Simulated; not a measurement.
# Zn vacancy in ZnSe (Stilleite), part 4 of 4

What does a Zn vacancy cost in ZnSe (Stilleite), and how do its neighbours move? It is set in a cell of 32 host atoms, in the charges 0, -1, -2.

DFT PBE, scalar-relativistic, plane waves, PAW. The steps go on from the part before.

## Step 23: The output, continued: Zn vacancy (site a), charge -2, atoms relaxed at the host's cell

The log, continued, cut to the lines that bear on the results:

```text
    - { symbol: Se, position: [0.010646312352657714, 0.26024423611382264, 0.011411564154750156] }
    - { symbol: Se, position: [0.7509741635571264, 0.4986741556210238, 0.0008612443378517576] }
    - { symbol: Se, position: [0.7471633129300206, -0.0032408364780760063, 0.49892878323885614] }
    - { symbol: Se, position: [0.49815635853154744, -0.0032079385951294254, 0.7479789774545614] }
[...]
    18     Se     17.0096     0.0000
    19     Se     17.0704    -0.0000
    20     Se     17.0704    -0.0000
    21     Se     17.0704     0.0000
    22     Se     17.0704     0.0000
    23     Se     17.0704     0.0000
    24     Se     17.0704     0.0000
    25     Se     17.0704    -0.0000
    26     Se     17.0097     0.0000
    27     Se     17.0704     0.0000
    28     Se     17.0704     0.0000
    29     Se     17.0704    -0.0000
    30     Se     17.0704     0.0000
  spilling = 0.007197 (of n_electrons = 438.000000)
```

Wall time 3.1 min (8 threads of Intel Xeon Platinum 8259CL at 2.50GHz (Skylake/Cascade Lake), shared host); peak memory 6.6 GiB.

Relaxation path:

```
step  energy from step 1 (eV/cell)  largest force component (eV/Å)
   1                        0.0000                          0.2093
   2                       -0.0327                          0.0903
   3                       -0.0384                          0.0063
```

Step 1 is the start.

The atom that moved most is Se27, by 0.06 Å.

For the maps the cell is shifted so that the defect's site lies at its middle.

Density in a lattice plane of the grid's cell (edges 9.93 and 9.93 Å, at 0.499 of the third edge), which holds Zn and Se.

Ten even steps from ' ' (0.00 e/Å³) to '@' (38.85 e/Å³):
```
..        ::::                                ::
                                                
                                                
                                                
          ..@@::      ::##..                    
          ....        ====                      
                                                
                                                
                                    ..          
                                  **##          
                                  --..          
                                                
                                                
..                                  ..          
@@..                              --%%..      --
::                                            ::
                                                
                                                
            ..                                  
@@..      ==@@..                              --
```
Columns run along the first of these edges and rows up along the second, over one cell in 24 and 20 even steps from the bottom left corner. Atoms in the plane (fractional): Zn at (0.25, 0.74), Zn at (0.99, 0.99), Zn at (0.74, 0.25), Se at (0.73, 0.49), Se at (0.49, 0.73), Se at (0.24, 0.99), Se at (0.99, 0.24).

ELF in the same plane.

Values, 12 rows by 12 columns:
```
0.17 0.42 0.78 0.81 0.55 0.06 0.20 0.25 0.08 0.02 0.13 0.17
0.09 0.19 0.44 0.19 0.18 0.55 0.72 0.69 0.21 0.02 0.07 0.13
0.01 0.07 0.18 0.00 0.18 0.78 0.17 0.75 0.19 0.01 0.02 0.02
0.02 0.11 0.17 0.16 0.42 0.81 0.81 0.72 0.04 0.19 0.21 0.09
0.02 0.06 0.11 0.09 0.27 0.73 0.65 0.05 0.73 0.75 0.69 0.24
0.01 0.02 0.01 0.01 0.01 0.02 0.01 0.67 0.80 0.18 0.72 0.19
0.17 0.24 0.07 0.01 0.03 0.04 0.02 0.74 0.80 0.79 0.54 0.06
0.75 0.75 0.24 0.02 0.04 0.03 0.01 0.27 0.41 0.17 0.18 0.56
0.13 0.75 0.17 0.01 0.02 0.01 0.01 0.09 0.16 0.00 0.19 0.81
0.80 0.57 0.05 0.18 0.24 0.07 0.01 0.11 0.17 0.18 0.44 0.78
0.20 0.17 0.58 0.75 0.75 0.24 0.02 0.06 0.10 0.07 0.19 0.41
0.00 0.21 0.79 0.13 0.75 0.16 0.01 0.02 0.02 0.01 0.10 0.16
```
Columns run along the first of these edges and rows up along the second, over one cell in 12 and 12 even steps from the bottom left corner. Atoms in the plane (fractional): Zn at (0.25, 0.74), Zn at (0.99, 0.99), Zn at (0.74, 0.25), Se at (0.73, 0.49), Se at (0.49, 0.73), Se at (0.24, 0.99), Se at (0.99, 0.24).

Both are smooth fields of the valence electrons: close to the nuclei they are not physical.

Outside the cores ELF peaks at 0.88 beside Se, off the lines to its neighbours, 0.9 Å from Se; 0.83 on the Se–Zn line, 0.9 Å from Se; 0.83 in the shell around Se, 0.9 Å from Se.

## Step 24: Charge -2 again, with another moment

From the relaxed positions the run starts again with a total moment of 2 μB; the lower of the two states is kept.

File input.yaml:

```yaml
crystal:
  lattice:
    - [-5.7318403866, -5.7318403866, 5.7318403866]
    - [5.7318403866, -5.7318403866, -5.7318403866]
    - [5.7318403866, 5.7318403866, 5.7318403866]
  atoms:
    - { symbol: Zn, position: [0.0103145082, 0.4986412984, 0.5036899487] }
    - { symbol: Zn, position: [0.5029725948, 0.2599985059, 0.2498928819] }
    - { symbol: Zn, position: [0.2490747641, 0.2599763603, 0.5037661719] }
    - { symbol: Zn, position: [-0.0047776629, 0.244835543, 0.7572276379] }
    - { symbol: Zn, position: [0.748990133, 0.4985556703, 0.749827351] }
    - { symbol: Zn, position: [0.5029160426, 0.4986633192, 0.0111155416] }
    - { symbol: Zn, position: [1.010396795, 0.7525472077, 0.2498472036] }
    - { symbol: Zn, position: [0.7490363601, -0.0014029096, 0.2498286346] }
    - { symbol: Zn, position: [0.4877833879, -0.0087825552, 0.4885830364] }
    - { symbol: Zn, position: [0.2490007111, -0.0014341617, 0.7498472571] }
    - { symbol: Zn, position: [-0.004801423, 0.0060748562, -0.0039699881] }
    - { symbol: Zn, position: [0.756486585, 0.2448247902, -0.0039795277] }
    - { symbol: Zn, position: [0.741653998, 0.7374009598, 0.4886096166] }
    - { symbol: Zn, position: [0.4878721428, 0.7374486991, 0.7424585257] }
    - { symbol: Zn, position: [0.2490564213, 0.7525493521, 0.0111323381] }
    - { symbol: Se, position: [0.249080691, 0.7369976152, 0.2498406302], spin: 0.5 }
    - { symbol: Se, position: [-4.62047e-05, 0.7476537506, 0.498837174] }
    - { symbol: Se, position: [0.4874408437, 0.4986845666, 0.249859098], spin: 0.5 }
    - { symbol: Se, position: [0.2490885841, 0.4986920581, 0.4882748816], spin: 0.5 }
    - { symbol: Se, position: [3.70282e-05, 0.498673112, 0.751739348] }
    - { symbol: Se, position: [0.7472020363, 0.7477337395, 0.7479800735] }
    - { symbol: Se, position: [0.4980692864, 0.7476698125, 0.0007487232] }
    - { symbol: Se, position: [7.32113e-05, 0.0005640157, 0.2498772452] }
    - { symbol: Se, position: [0.7509488275, 0.2496301377, 0.2498539999] }
    - { symbol: Se, position: [0.4980425735, 0.2495335439, 0.49883986] }
    - { symbol: Se, position: [0.2490710893, 0.2496192941, 0.7517522933] }
    - { symbol: Se, position: [0.0106463124, 0.2602442361, 0.0114115642], spin: 0.5 }
    - { symbol: Se, position: [0.7509741636, 0.4986741556, 0.0008612443] }
    - { symbol: Se, position: [0.7471633129, -0.0032408365, 0.4989287832] }
    - { symbol: Se, position: [0.4981563585, -0.0032079386, 0.7479789775] }
    - { symbol: Se, position: [0.2490755761, 0.0005870598, 0.0008785493] }
  host:
    lattice:
      - [0.0, 2.8659201933, 2.8659201933]
      - [2.8659201933, 0.0, 2.8659201933]
      - [2.8659201933, 2.8659201933, 0.0]
    atoms:
      - { symbol: Zn, position: [0.0, 0.0, 0.0] }
      - { symbol: Se, position: [0.25, 0.25, 0.25] }
total_charge: -2
basis:
  ecutwfc: 420
  xc_grid: 2
kpoints:
  mp_grid: { grid: [2, 2, 2], shift: [0.5, 0.5, 0.5] }
hamiltonian:
  xc: pbe
scf:
  occupations: { method: gaussian, width: 0.01 }
output:
  forces: true
  stress: false
  eigenvalues: true
  populations: true
  charged_corrections:
    defect_position: [0.25, 0.5, 0.25]
    epsilon: [[10.7898, 0.0, 0.0], [0.0, 10.7898, 0.0], [0.0, 0.0, 10.7898]]
magnetization:
  spin_polarized: true
relax:
  adjacent_minimum: "off"
  f_tol: 0.025
  max_steps: 60
```

On the command line:

```sh
$ dft run input.yaml --threads 8 --pin off --max-ram 22528MiB --backend cpu --events-out ev --progress --plain --runs-dir out
```

What it wrote, cut to the lines that bear on the results:

```text
Warning: RAYON_NUM_THREADS=8 ignored (pool sized by the plan → 8); use --threads N
[...]
Pseudopotentials: kind: paw
Pseudopotential: Zn, paw, valence charge 12, recommended cutoff 420 eV (normal), Zn.paw
Pseudopotential: Se, paw, valence charge 16, recommended cutoff 420 eV (normal), Se.paw
Functional definition: PBE
[...]
Crystal: 31 atoms, lattice volume = 753.255 Å³
Basis set: ecut = 420 eV, 14771 PW (Γ), exchange–correlation on 144×144×144 points (8 copies of the dense FFT grid, shifted against one another)
[...]
WARN: the starting moments were not kept: the SCF closed with an absolute magnetisation of 4.8e-4 μB, where they sum to 2 μB in size (4 sites). That is at most 0.1 of that sum. Measured as dr2_m measures the in/out step, that magnetisation stands 4.0e-9 eV from none, at or under the [...]
relax step   1: F+E_penalty+E_count = -137298.42111425 eV  Δ(F+E_penalty+E_count) = +0.000e0 eV  max|allowed force component| = 6.248e-3 eV/Å  Δτ_max = 0.0000 Å  (12 SCF iters, dr2 threshold 1.56e-5 eV, accepted)
[...]
relax step   2: F+E_penalty+E_count = -137298.42111499 eV  Δ(F+E_penalty+E_count) = -7.431e-7 eV  max|allowed force component| = 6.286e-3 eV/Å  Δτ_max = 0.0000 Å  (5 SCF iters, accepted)
SCF converged after 5 iterations
Magnetization: 0.0000 μB (219.0000 up, 219.0000 down)
```

## Step 25: More of the same log: Zn vacancy (site a), charge -2, atoms relaxed at the host's cell, started again with a moment of 2 muB

The log, continued, cut to the lines that bear on the results:

```text
Absolute magnetization: 0.0000 μB (∫|ρ↑−ρ↓|, with the PAW one-centre terms)
Spin contamination: 0.0000 ħ² per cell (⟨S²⟩ above its minimum at these occupations)
[...]
Free energy (F): -137298.421115 eV
[...]
E sigma→0 (E₀):  -137298.421115 eV
Fermi energy:    7.273066 eV
[...]
--- Forces (eV/Å), atoms counted from 1 ---
  atom   1  Zn     0.00425610     0.00363717     0.00044181
  atom   2  Zn    -0.00455182     0.00083292     0.00355363
[...]
  F Makov-Payne    = -137297.573782  (F + E_corr1; no measured alignment; for a localised charge, not one spread in a band: unchecked)
  no potential alignment in this run, which stands beside a crystal: run the host's input off dft write-host-input, and read the two finished runs by dft place-levels (neither reads a slab, a wire or a sheet, whose cell leaves a vacuum)
--- Band table (eV; the first three rows and the last of 8) ---
[...]
```

## Step 26: More of the same log: Zn vacancy (site a), charge -2, atoms relaxed at the host's cell, started again with a moment of 2 muB

The log, continued, cut to the lines that bear on the results:

```text
[...]
--- Relaxed structure (2 steps of the walk, 2 accepted, 0 SCFs on fresh bases) ---
  F+E_penalty+E_count = -137298.42111499 eV   max|allowed force component| = 6.286e-3 eV/Å
  atoms:
    - { symbol: Zn, position: [0.010314508200000018, 0.4986412984, 0.5036899487] }
    - { symbol: Zn, position: [0.5029725948, 0.2599985059, 0.24989288190000003] }
    - { symbol: Zn, position: [0.24907476410000004, 0.2599763603, 0.5037661719] }
[...]
    18     Se     17.0096    -0.0000
    19     Se     17.0704     0.0000
    20     Se     17.0704     0.0000
    21     Se     17.0704     0.0000
    22     Se     17.0704     0.0000
    23     Se     17.0704     0.0000
    24     Se     17.0704     0.0000
    25     Se     17.0704     0.0000
    26     Se     17.0097    -0.0000
    27     Se     17.0704     0.0000
    28     Se     17.0704     0.0000
    29     Se     17.0704     0.0000
    30     Se     17.0704     0.0000
  spilling = 0.007197 (of n_electrons = 438.000000)
```

Run time: 1.7 min. Hardware: 8 threads of Intel Xeon Platinum 8259CL at 2.50GHz (Skylake/Cascade Lake), shared host; peak memory 6.6 GiB.

The steps of the relaxation:

```
step  energy from step 1 (eV/cell)  largest force component (eV/Å)
   1                        0.0000                          0.0062
   2                        0.0000                          0.0063
```

Step 1 is the start. Step 2 solves the same geometry again.

Both starts end within 3 meV of each other, with 0.00 and 0.00 μB.

## Step 27: Putting the energies together

| charge | E(defect cell) - E(host) (eV) | image and alignment correction (eV) | over the neutral state, Fermi level at the valence top (eV) | formation energy (eV) | moment over the host's (μB) | largest move (Å) | neighbours |
| --- | --- | --- | --- | --- | --- | --- | --- |
| 0 | 3322.467 | 0.000 | 0.000 | 3.44 | 2.00 | 0.06 | 1 Se at 2.41 Å, 2 Se at 2.43 Å, 1 Se at 2.45 Å |
| -1 | 3328.305 | 0.562 | 0.076 | 3.51 | 1.00 | 0.10 | 2 Se at 2.38 Å, 2 Se at 2.40 Å |
| -2 | 3334.193 | 1.465 | 0.545 | 3.98 | 0.00 | 0.12 | 2 Se at 2.36 Å, 1 Se at 2.37 Å, 1 Se at 2.38 Å |

Atoms are taken from and returned to the elements' standard states: Zn -3319.030 eV an atom at this level. Charged cells are corrected for image charges with the static dielectric tensor and aligned with the host's potential at far atoms (dft place-levels); the valence top of the host lies at 6.323 eV on the runs' scale, and no band-filling term is added.

```
Fermi level (eV)  charge 0  charge -1  charge -2
            0.00      3.44       3.51       3.98
            0.29      3.44       3.22       3.40
            0.58      3.44       2.94       2.83
            0.87      3.44       2.65       2.25
            1.15      3.44       2.36       1.67
```

## Step 28: Outcome

What follows sums up all 4 parts.

| quantity | value |
| --- | --- |
| formation energy, neutral | 3.44 eV |
| moment, neutral | 2.00 μB |
| nearest atoms after relaxation, one image of each, neutral | 1 Se at 2.41 Å, 2 Se at 2.43 Å, 1 Se at 2.45 Å |
| level (0/-1) above the valence top | 0.08 eV |
| level (-1/-2) above the valence top | 0.47 eV |

**Reading.** The neutral defect costs 3.44 eV against the elements. With elemental Zn as the reservoir this is the highest cost; Zn-poor conditions lower it. The neutral defect changes the cell's moment by 2.00 μB. Among the charges computed the stable one is 0 at the valence top, changing to -1 at 0.08 eV, changing to -2 at 0.47 eV, in a gap of 1.15 eV. The alignment term, up to 0.62 eV here, is marked as doubtful by the program in a cell of this size. Levels are placed in the host's Kohn-Sham gap, which is usually too small at this level and squeezes them. A cell of 32 sites leaves finite-size errors of tenths of an eV, or more where the defect fills or empties host bands. Other minima may exist. Where the defect's electrons or holes spill into a band, band filling in so small a cell adds more. Some runs ended without the moments they were started with. Some metallic runs here have no spin polarisation while others do; where cell and settings agree, the difference is what magnetism gains.

A log calls its force constants unconverged on the k mesh, so modes and the static dielectric constant formed from them are rough.
